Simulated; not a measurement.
# CH₂BFOS: single points with varied inputs

Aim: run CH₂BFOS under a spread of inputs, and see what each costs and gives.

The runs use an electronic-structure code, Gaussian basis; the settings change from run to run.

### 1 The geometry

An earlier PBE0-D4 in a triple-zeta def2 set relaxation fixed the geometry.

SMILES `OB1SC1F`, 7 atoms, charge 0, spin multiplicity 1.

Atoms are counted from 1 here; the program's logs count them from 0.

Bond lengths: O1–B2 1.338 Å, O1–H6 0.961 Å, B2–S3 1.754 Å, B2–C4 1.534 Å, S3–C4 1.861 Å, C4–F5 1.366 Å, C4–H7 1.086 Å. Angles: B2–O1–H6 113.8°, O1–B2–S3 142.1°, O1–B2–C4 149.2°, S3–B2–C4 68.5°, B2–S3–C4 50.1°, B2–C4–S3 61.3°, B2–C4–F5 120.2°, B2–C4–H7 126.4°, S3–C4–F5 115.6°, S3–C4–H7 113.2°, F5–C4–H7 109.8°.

### 2 CAM-B3LYP/ANO-RCC-VTZP

File in.yaml:

```yaml
crystal:
  periodic: [false, false, false]
  atoms:
    - {symbol: O, position_ang: [-1.123122, 0.224304, 1.441163]}
    - {symbol: B, position_ang: [-0.252800, -0.245009, 0.540003]}
    - {symbol: S, position_ang: [0.885777, -1.551017, 0.263891]}
    - {symbol: C, position_ang: [0.490053, -0.070063, -0.791054]}
    - {symbol: F, position_ang: [1.485853, 0.857361, -0.905081]}
    - {symbol: H, position_ang: [-1.541972, 1.049602, 1.182127]}
    - {symbol: H, position_ang: [0.117412, -0.333278, -1.776850]}
basis:
  gaussian: {orbitals: ANO-RCC-VTZP}
hamiltonian: {xc: {name: CAM-B3LYP}}
output: {forces: true}
```

On the command line:

```bash
$ dft run in.yaml --threads 2 --pin off --events-out ev --progress --plain --max-ram 4352MiB
```

Output (excerpt; [...] marks lines left out):

```text
Functional definition: CAM-B3LYP
  name "CAM-B3LYP"
  cite "Yanai, Tew & Handy, Chem. Phys. Lett. 393, 51 (2004) doi:10.1016/j.cplett.2004.06.011"
  cite "Iikura, Tsuneda, Yanai & Hirao, J. Chem. Phys. 115, 3540 (2001) doi:10.1063/1.1383587"
  cite "Becke, Phys. Rev. A 38, 3098 (1988) doi:10.1103/PhysRevA.38.3098"
  cite "Lee, Yang & Parr, Phys. Rev. B 37, 785 (1988) doi:10.1103/PhysRevB.37.785"
  cite "Vosko, Wilk & Nusair, Can. J. Phys. 58, 1200 (1980) doi:10.1139/p80-159"
[...]
  # Exact exchange under (alpha + beta erf(omega r))/r, Becke's under what is left of 1/r.
[...]
1364 factors; their error is unknown
353 factors; integrals over basis functions are off by at most 1.4e-5 eV
[...]
mean field -17381.78880476 eV, -638.7689567754 hartree, gradient 9.5e-6 eV, S^2 0.000000; 0 other end points of the search recorded, 0 dependent functions left out
[...]
reference -17381.78894677 eV, -638.7689619939 hartree; 23, 23 occupied and 159, 159 virtual orbitals, 1364 factors
Total energy: -17381.78894677 eV, -638.7689619939 hartree
Relativity: scalar
Atom 0 at    -1.123122     0.224304     1.441163 Å, force     0.083843     0.028215    -0.177682 eV/Å
Atom 1 at    -0.252800    -0.245009     0.540003 Å, force     0.023700     0.000040     0.000249 eV/Å
Atom 2 at     0.885777    -1.551017     0.263891 Å, force     0.007387    -0.009293     0.032257 eV/Å
Atom 3 at     0.490053    -0.070063    -0.791054 Å, force    -0.255601    -0.180897    -0.045204 eV/Å
Atom 4 at     1.485853     0.857361    -0.905081 Å, force     0.110848     0.113497     0.000604 eV/Å
Atom 5 at    -1.541972     1.049602     1.182127 Å, force    -0.018452    -0.020058     0.059804 eV/Å
Atom 6 at     0.117412    -0.333278    -1.776850 Å, force     0.048275     0.068496     0.129972 eV/Å
Dipole moment:    -0.453922     0.189687    -0.127169 e Å
```

Wall time 15 s (2 threads of Arm Neoverse V1, shared host); peak memory 0.66 GiB.

Largest force 0.316 eV/Å, dipole 2.44 D.

### 3 wB97X-V/pcseg-2

Options: finite nuclei, a point charge of 1.00 e beside it.

in.yaml, as its differences from that of step 2:

```diff
@@ -11,4 +11,4 @@
 basis:
-  gaussian: {orbitals: ANO-RCC-VTZP}
-hamiltonian: {xc: {name: CAM-B3LYP}}
+  gaussian: {orbitals: pcseg-2, nuclear_model: gaussian, point_charges: [{charge: 1.00, position_ang: [4.275, -0.274, -0.472]}]}
+hamiltonian: {xc: {name: wB97X-V}}
 output: {forces: true}
```

Launched as before.

Output (excerpt; [...] marks lines left out):

```text
Functional definition: wB97X-V
  name "wB97X-V"
  cite "Mardirossian & Head-Gordon, Phys. Chem. Chem. Phys. 16, 9904 (2014) doi:10.1039/C3CP54374A"
  cite "Becke, J. Chem. Phys. 107, 8554 (1997) doi:10.1063/1.475007"
  cite "Vydrov & Van Voorhis, J. Chem. Phys. 133, 244103 (2010) doi:10.1063/1.3521275"
[...]
      + integral(e_c_pw_opposite_spin*poly(b97_u_opposite, cos0, cos1)) + vv10(b, c)
1006 factors; their error is unknown
217 factors; integrals over basis functions are off by at most 1.1e-5 eV
[...]
mean field -17346.06505660 eV, -637.4561332447 hartree, gradient 6.4e-5 eV, S^2 0.000000; 0 other end points of the search recorded, 0 dependent functions left out
[...]
reference -17346.06505468 eV, -637.4561331744 hartree; 23, 23 occupied and 159, 159 virtual orbitals, 1006 factors
Total energy: -17346.06505468 eV, -637.4561331744 hartree
Atom 0 at    -1.123122     0.224304     1.441163 Å, force     0.380579    -0.178914    -0.335555 eV/Å
Atom 1 at    -0.252800    -0.245009     0.540003 Å, force    -0.586652     0.548692     0.518200 eV/Å
Atom 2 at     0.885777    -1.551017     0.263891 Å, force     0.466772    -0.161355    -0.161129 eV/Å
Atom 3 at     0.490053    -0.070063    -0.791054 Å, force    -0.718354    -0.839942    -0.168147 eV/Å
Atom 4 at     1.485853     0.857361    -0.905081 Å, force     0.985796     0.455037     0.018660 eV/Å
Atom 5 at    -1.541972     1.049602     1.182127 Å, force    -0.127290     0.036167     0.058249 eV/Å
Atom 6 at     0.117412    -0.333278    -1.776850 Å, force    -0.032713     0.083961     0.034731 eV/Å
Dipole moment:    -0.830169     0.221464    -0.072487 e Å
```

Run time: 10 s. Hardware: 2 threads of Arm Neoverse V1, shared host; peak memory 0.47 GiB.

Largest force 1.118 eV/Å, dipole 4.14 D.

### 4 B97M-V/6-31G*

in.yaml, as its differences from that of step 3:

```diff
@@ -11,4 +11,4 @@
 basis:
-  gaussian: {orbitals: pcseg-2, nuclear_model: gaussian, point_charges: [{charge: 1.00, position_ang: [4.275, -0.274, -0.472]}]}
-hamiltonian: {xc: {name: wB97X-V}}
+  gaussian: {orbitals: "6-31G*"}
+hamiltonian: {xc: {name: B97M-V}}
 output: {forces: true}
```

Same command.

Output (excerpt; [...] marks lines left out):

```text
Functional definition: B97M-V
  name "B97M-V"
  cite "Mardirossian & Head-Gordon, J. Chem. Phys. 142, 074111 (2015) doi:10.1063/1.4907719"
  cite "Becke, J. Chem. Phys. 107, 8554 (1997) doi:10.1063/1.475007"
  cite "Vydrov & Van Voorhis, J. Chem. Phys. 133, 244103 (2010) doi:10.1063/1.3521275"
  # Of w^i u^j: cxij and so on, Table III.
[...]
  gx(w, u) = cx00 + cx01*u + cx02*u^2 + (cx10 + cx11*u)*w
  gss(w, u) = css00 + css02*u^2 + css10*w + (css32*w^3 + css42*w^4)*u^2
  gos(w, u) = cos00 + cos01*u + cos03*u^3 + cos10*w + cos32*w^3*u^2
[...]
      + integral(e_c_pw_mod_opposite_spin*gos(b97_w_opposite, b97_u_opposite)) + vv10(b, c)
865 factors; their error is unknown
[...]
mean field -17341.31304535 eV, -637.2815000524 hartree, gradient 3.0e-5 eV, S^2 0.000000; 0 other end points of the search recorded, 0 dependent functions left out
[...]
reference -17341.31307936 eV, -637.2815013023 hartree; 23, 23 occupied and 60, 60 virtual orbitals, 865 factors
Total energy: -17341.31307936 eV, -637.2815013023 hartree
Atom 0 at    -1.123122     0.224304     1.441163 Å, force    -0.032800    -0.181112     0.285869 eV/Å
Atom 1 at    -0.252800    -0.245009     0.540003 Å, force     0.067548     0.184696    -0.273259 eV/Å
Atom 2 at     0.885777    -1.551017     0.263891 Å, force     0.120946    -0.271532     0.167875 eV/Å
Atom 3 at     0.490053    -0.070063    -0.791054 Å, force    -0.335564     0.106887    -0.062414 eV/Å
Atom 4 at     1.485853     0.857361    -0.905081 Å, force     0.137779     0.073736     0.021063 eV/Å
Atom 5 at    -1.541972     1.049602     1.182127 Å, force     0.006826     0.098136    -0.136310 eV/Å
Atom 6 at     0.117412    -0.333278    -1.776850 Å, force     0.035265    -0.010811    -0.002825 eV/Å
Dipole moment:    -0.475770     0.300915    -0.129768 e Å
```

Run time: 5.5 s. Hardware: 2 threads of Arm Neoverse V1, shared host.

Largest force 0.358 eV/Å, dipole 2.77 D.

### 5 r2SCAN50/def2-TZVP

in.yaml, as its differences from that of step 4:

```diff
@@ -11,4 +11,4 @@
 basis:
-  gaussian: {orbitals: "6-31G*"}
-hamiltonian: {xc: {name: B97M-V}}
+  gaussian: {orbitals: def2-TZVP}
+hamiltonian: {xc: {name: r2SCAN50}}
 output: {forces: true}
```

The command is unchanged.

Output (excerpt; [...] marks lines left out):

```text
Functional definition: r2SCAN50
  name "r2SCAN50"
  cite "Bursch, Neugebauer, Ehlert & Grimme, J. Chem. Phys. 156, 134105 (2022) doi:10.1063/5.0086040"
  cite "Furness, Kaplan, Ning, Perdew & Sun, J. Phys. Chem. Lett. 11, 8208 (2020) doi:10.1021/acs.jpclett.0c02405"
  cite "Furness, Kaplan, Ning, Perdew & Sun, J. Phys. Chem. Lett. 11, 9248 (2020) doi:10.1021/acs.jpclett.0c03077"
  parent r2scan
[...]
1164 factors; their error is unknown
[...]
mean field -17343.39680814 eV, -637.3580769226 hartree, gradient 3.0e-5 eV, S^2 0.000000; 0 other end points of the search recorded, 0 dependent functions left out
[...]
reference -17343.39681387 eV, -637.3580771331 hartree; 23, 23 occupied and 150, 150 virtual orbitals, 1164 factors
Total energy: -17343.39681387 eV, -637.3580771331 hartree
Atom 0 at    -1.123122     0.224304     1.441163 Å, force     0.116901     0.335207    -0.600314 eV/Å
Atom 1 at    -0.252800    -0.245009     0.540003 Å, force    -0.102263     0.031811     0.209658 eV/Å
Atom 2 at     0.885777    -1.551017     0.263891 Å, force    -0.210563     0.481975    -0.174171 eV/Å
Atom 3 at     0.490053    -0.070063    -0.791054 Å, force     0.325750     0.074574    -0.033573 eV/Å
Atom 4 at     1.485853     0.857361    -0.905081 Å, force    -0.520785    -0.503640     0.090311 eV/Å
Atom 5 at    -1.541972     1.049602     1.182127 Å, force     0.263030    -0.518670     0.174381 eV/Å
Atom 6 at     0.117412    -0.333278    -1.776850 Å, force     0.127930     0.098742     0.333707 eV/Å
Dipole moment:    -0.460375     0.218147    -0.147004 e Å
```

It took 6.5 s on 2 threads of Arm Neoverse V1, shared host; peak memory 0.39 GiB.

Largest force 0.730 eV/Å, dipole 2.55 D.

### 6 r2SCAN/pcseg-2

Options: charge -1, multiplicity 2, atoms shaken by 0.15 Å, density fitting with def2-universal-jkfit, D3(BJ) dispersion.

File in.yaml:

```yaml
crystal:
  periodic: [false, false, false]
  atoms:
    - {symbol: O, position_ang: [-0.973202, 0.262606, 1.470700]}
    - {symbol: B, position_ang: [-0.207678, -0.190793, 0.329756]}
    - {symbol: S, position_ang: [0.739870, -1.541143, 0.342392]}
    - {symbol: C, position_ang: [0.480287, 0.323050, -0.917923]}
    - {symbol: F, position_ang: [1.408609, 0.648335, -1.050289]}
    - {symbol: H, position_ang: [-1.310927, 0.958530, 1.122956]}
    - {symbol: H, position_ang: [0.409480, -0.471524, -1.854700]}
basis:
  gaussian: {orbitals: pcseg-2, fitting: {mean_field: def2-universal-jkfit}}
total_charge: -1
magnetization: {spin_polarized: true, initial_magnetization: 1}
hamiltonian: {xc: {name: r2SCAN}, dispersion: d3bj}
output: {forces: true}
```

The command is unchanged.

Output (excerpt; [...] marks lines left out):

```text
Warning: the engine holds no damping parameters fitted to this dispersion correction and functional, so the run takes those fitted to r2scan beside the three-body term, which d3bj leaves out (hamiltonian.dispersion, under Limitations)
Functional definition: r2SCAN
  name "r2SCAN"
  cite "Furness, Kaplan, Ning, Perdew & Sun, J. Phys. Chem. Lett. 11, 8208 (2020) doi:10.1021/acs.jpclett.0c02405"
  cite "Furness, Kaplan, Ning, Perdew & Sun, J. Phys. Chem. Lett. 11, 9248 (2020) doi:10.1021/acs.jpclett.0c03077"
  parent r2scan
[...]
468 factors; integrals over basis functions are off by at most 1.1e0 eV
[...]
mean field -17337.74083494 eV, -637.1502237412 hartree, gradient 3.3e-5 eV, S^2 0.755382; 2 other end points of the search recorded, 0 dependent functions left out
[...]
reference -17337.74085183 eV, -637.1502243620 hartree; 24, 23 occupied and 158, 159 virtual orbitals, 468 factors
Total energy: -17337.77675089 eV, -637.1515436279 hartree
Atom 0 at    -0.973202     0.262606     1.470700 Å, force     3.846499    -6.671465     1.224315 eV/Å
Atom 1 at    -0.207678    -0.190793     0.329756 Å, force    -0.932399     0.587279     2.709949 eV/Å
Atom 2 at     0.739870    -1.541143     0.342392 Å, force     1.654555    -4.960538     1.641551 eV/Å
Atom 3 at     0.480287     0.323050    -0.917923 Å, force   -41.710034   -15.385291     0.360466 eV/Å
Atom 4 at     1.408609     0.648335    -1.050289 Å, force    43.581102    17.990130    -3.967799 eV/Å
Atom 5 at    -1.310927     0.958530     1.122956 Å, force    -4.057619     7.821133    -2.937252 eV/Å
Atom 6 at     0.409480    -0.471524    -1.854700 Å, force    -2.382104     0.618752     0.968771 eV/Å
Dipole moment:     0.255857     0.607383    -0.262754 e Å
```

Run time: 12 s. Hardware: 2 threads of Arm Neoverse V1, shared host; peak memory 0.31 GiB.

Largest force 47.315 eV/Å, ⟨S²⟩ 0.755.

[end of part 1 of 2]
